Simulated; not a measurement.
# Hg2H2Pd: a trial structure relaxed

Aim: relax a trial structure of Hg2H2Pd and see where it ends.

Method: DFT PBE, scalar-relativistic, plane waves, PAW.

### 1 The system as given

The structure is tetragonal, space group I4/mmm (No. 139). The conventional cell has a = 3.740 Å, b = 3.740 Å, c = 11.368 Å, α = 90.00°, β = 90.00°, γ = 90.00°. Hg (site symmetry 4mm) has 4 H at 2.36 Å in its first shell of neighbours. Around Pd (site symmetry 4/mmm) lie 8 Hg at 3.00 Å and 8 H at 3.40 Å.

Coordinates:

```cif
data_structure
_symmetry_space_group_name_H-M 'P 1'
_symmetry_Int_Tables_number 1
_cell_length_a 6.2690
_cell_length_b 6.2690
_cell_length_c 6.2690
_cell_angle_alpha 145.289
_cell_angle_beta 145.289
_cell_angle_gamma 49.905
_cell_volume 79.51
loop_
_atom_site_label
_atom_site_type_symbol
_atom_site_fract_x
_atom_site_fract_y
_atom_site_fract_z
_atom_site_occupancy
Hg1 Hg 0.87624 0.87624 0.00000 1
Hg2 Hg 0.12376 0.12376 0.00000 1
H1 H 0.75000 0.25000 0.50000 1
H2 H 0.25000 0.75000 0.50000 1
Pd1 Pd 0.50000 0.50000 0.00000 1
```

Recipe of the guess: species swapped into a database cell of CaFe2As2 (I4/mmm, No. 139), with Pd on the Ca sites, H on the Fe sites and Hg on the As sites. Lengths come from tabulated atomic sizes and are only a guess.

### 2 The guess as it stands, on a coarse mesh

File input.yaml:

```yaml
crystal:
  lattice:
    - [-1.87005763, 1.87005763, 5.68382284]
    - [1.87005763, -1.87005763, 5.68382284]
    - [1.87005763, 1.87005763, -5.68382284]
  atoms:
    - { symbol: Hg, position: [0.87623549, 0.87623549, 0.0] }
    - { symbol: Hg, position: [0.12376451, 0.12376451, 0.0] }
    - { symbol: H, position: [0.75, 0.25, 0.5] }
    - { symbol: H, position: [0.25, 0.75, 0.5] }
    - { symbol: Pd, position: [0.5, 0.5, 0.0] }
basis:
  ecutwfc: 420
kpoints:
  mp_grid: { grid: [6, 6, 6] }
hamiltonian:
  xc: pbe
scf:
  occupations: { method: gaussian, width: 0.1 }
  lower_state_search: "off"
output:
  forces: true
  stress: true
  eigenvalues: true
```

Started as:

```bash
$ dft run input.yaml --threads 1 --pin off --max-ram 2560MiB --backend cpu --events-out ev --progress --plain --runs-dir out
```

The program printed, cut to the lines that bear on the results:

```text
Warning: RAYON_NUM_THREADS=1 ignored (pool sized by the plan → 1); use --threads N
[...]
Pseudopotentials: kind: paw
Pseudopotential: Hg, paw, valence charge 20, recommended cutoff 420 eV (normal), Hg.paw
Pseudopotential: H, paw, valence charge 1, recommended cutoff 420 eV (normal), H.paw
Pseudopotential: Pd, paw, valence charge 18, recommended cutoff 420 eV (normal), Pd.paw
Functional definition: PBE
[...]
Crystal: 5 atoms, lattice volume = 79.508 Å³
Basis set: ecut = 420 eV, 1559 PW (Γ), FFT grids on a1+a3, a2+a3, a3, exchange–correlation on 50×50×90 points (8 copies of the dense FFT grid, shifted against one another)
Bands: 36, of which v1, the nominal top of the filled ones, is band 30 counted from 1 (29 counted from 0)
[...]
SCF converged after 6 iterations
Free energy (F): -34628.732401 eV
[...]
E sigma→0 (E₀):  -34628.728410 eV
Entropy (-TS):   -0.007981 eV (-1.596 meV/atom)
Fermi energy:    11.907471 eV
[...]
--- Forces (eV/Å), atoms counted from 1 ---
  atom   1  Hg    -0.00000000    -0.00000000    -0.96615444
  atom   2  Hg     0.00000000     0.00000000     0.96615444
  atom   3  H      0.00000000     0.00000000    -0.00000000
  atom   4  H     -0.00000000     0.00000000     0.00000000
  atom   5  Pd     0.00000000    -0.00000000     0.00000000
[...]
--- Stress (GPa, compression-positive) ---
       -8.650076       0.000000       0.000000
        0.000000      -8.650076       0.000000
        0.000000      -0.000000      -3.050732
  P = ⅓ Tr σ = -6.7836 GPa (-67.836 kbar)
--- Band table (eV; the first three rows and the last of 30) ---
[...]
```

Wall time 2.8 s (1 thread of Intel Xeon 6975P-C (Granite Rapids), shared host); peak memory 0.43 GiB.

From the probe: pressure -6.8 GPa, largest force 0.97 eV/Å, gap on this mesh none (metal). A cheap, loose relaxation comes first.

[end of part 1 of 4]
